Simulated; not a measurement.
# AlInSb₂: a line through an energy map

How does the energy of AlInSb₂ (P-4m2, No. 115; 4 atoms in the cell) vary with shift of Sb3 along [0 0 1], at c/a of the conventional cell at fixed volume = 1.474?

Computed with an electronic-structure code (DFT PBE, scalar-relativistic, plane waves, PAW, unless a step's input says otherwise).

1 further run of the same task is left out (set aside as unsound or not needed).

### 1 The structure to begin with

Symmetry: P-4m2, No. 115, tetragonal system. The conventional cell has a = 4.538 Å, b = 4.538 Å, c = 6.431 Å, α = 90.00°, β = 90.00°, γ = 90.00°. Al (site symmetry -4m2) is surrounded by 4 Sb at 2.72 Å. Around In (site symmetry -4m2) lie 4 Sb at 2.85 Å. Sb (site symmetry 2mm) is surrounded by 2 Al at 2.72 Å and 2 In at 2.85 Å.

Structure file:

```cif
data_structure
_symmetry_space_group_name_H-M 'P-4m2'
_symmetry_Int_Tables_number 115
_cell_length_a 4.5383
_cell_length_b 4.5383
_cell_length_c 6.4307
_cell_angle_alpha 90.000
_cell_angle_beta 90.000
_cell_angle_gamma 90.000
_cell_volume 132.45
loop_
_atom_site_label
_atom_site_type_symbol
_atom_site_symmetry_multiplicity
_atom_site_Wyckoff_symbol
_atom_site_fract_x
_atom_site_fract_y
_atom_site_fract_z
_atom_site_occupancy
Al1 Al 1 a 0.00000 0.00000 0.00000 1
In1 In 1 c 0.50000 0.50000 0.50000 1
Sb1 Sb 2 g 0.00000 0.50000 0.23239 1
```

It goes back to an entry of the Materials Project, which need not be the stable form.

It is the result of an earlier relaxation at this level (volume 33.11 Å³/atom; gap on the mesh: 0.27 eV).

### 2 What is varied

Atoms count from 1 in the order of the input.

The energy is mapped over a free internal coordinate and the cell.

- shift of Sb3 along [0 0 1], its symmetry partners moved as symmetry demands (measured in the relaxed cell): 5 values from −0.250 to 0.250 Å
- c/a of the conventional cell at fixed volume: 5 values from 1.304 to 1.530

Nothing else is relaxed (all other coordinates fixed). Energies count from the relaxed crystal. Points are written as (first, second).

### 3 The run at (−0.250 Å, 1.474)

File input.yaml:

```yaml
crystal:
  lattice:
    - [4.4793323231, 0.0, 0.0]
    - [0.0, 4.4793323231, 0.0]
    - [0.0, 0.0, 6.6011920445]
  atoms:
    - { symbol: Al, position: [0.0, 0.0, 0.0] }
    - { symbol: In, position: [0.5, 0.5, 0.5] }
    - { symbol: Sb, position: [0.0, 0.5, 0.1935105652] }
    - { symbol: Sb, position: [0.5, 0.0, 0.8064894348] }
basis:
  ecutwfc: 420
kpoints:
  mp_grid: { grid: [8, 8, 6] }
hamiltonian:
  xc: pbe
scf:
  occupations: { method: gaussian, width: 0.03 }
output:
  forces: true
  stress: true
  eigenvalues: true
```

Command:

```console
dft run input.yaml --threads 1 --pin off --max-ram 2048MiB --backend cpu --events-out ev --progress --plain --runs-dir out
```

Further runs follow: the other points of the line.

Before running it: what results should come out? Wanted: for each run, shift of Sb3 along [0 0 1], its symmetry partners moved as symmetry demands; energy; slope; pressure; largest force on an atom.

The runs gave:

| shift of Sb3 along [0 0 1], its symmetry partners moved as symmetry demands (measured in the relaxed cell) (Å) | step | energy (meV/atom) | slope (meV/atom per Å) | pressure (GPa) | band gap on the k-mesh (eV) | largest force on an atom (eV/Å) |
| --- | --- | --- | --- | --- | --- | --- |
| −0.250 | 3 | 143 | −1048 | 1.17 | 0.000 | 2.04 |
| −0.125 | 4 | 41 | −572 | 0.25 | 0.112 | 1.11 |
| 0.000 | 5 | 3.7 | −12 | −0.01 | 0.190 | 0.02 |
| 0.125 | 6 | 39 | 586 | 0.41 | 0.197 | 1.14 |
| 0.250 | 7 | 151 | 1196 | 1.53 | 0.126 | 2.33 |

Energies count from the relaxed crystal. Slopes come from the forces (and the stress, where the cell changes), not from differences of energies.

**Reading.** Along the line the energy is lowest at 0.000 Å, 3.7 meV/atom from the zero. A fit to energies and slopes at the lowest point and its two neighbours puts the minimum at 0.0025 Å, with a curvature of about 4700 meV/atom per Å². The highest point computed, at 0.250 Å, lies 147 meV/atom above the lowest. The gap on the mesh reads zero on part of the line; semilocal functionals close small gaps early. This is one cut through a surface in two coordinates; the map's lowest point lies off it. The gap on the mesh closes on part of the grid. These runs have no spin-orbit coupling; with Sb it would split and shift bands.

Time and hardware: 7 timed runs behind this (inputs of 4 atoms) needed 8.4 s to 3.9 min of wall time each (median 8.9 s), on one thread of Intel Xeon 6975P-C (Granite Rapids). Among them: PBE single point (5 runs), 8.4 to 11 s each; PBE cell relaxation, 58 s. The times give a sense of scale, and aren't a controlled comparison. The hosts were shared with other jobs. The program was a development build.
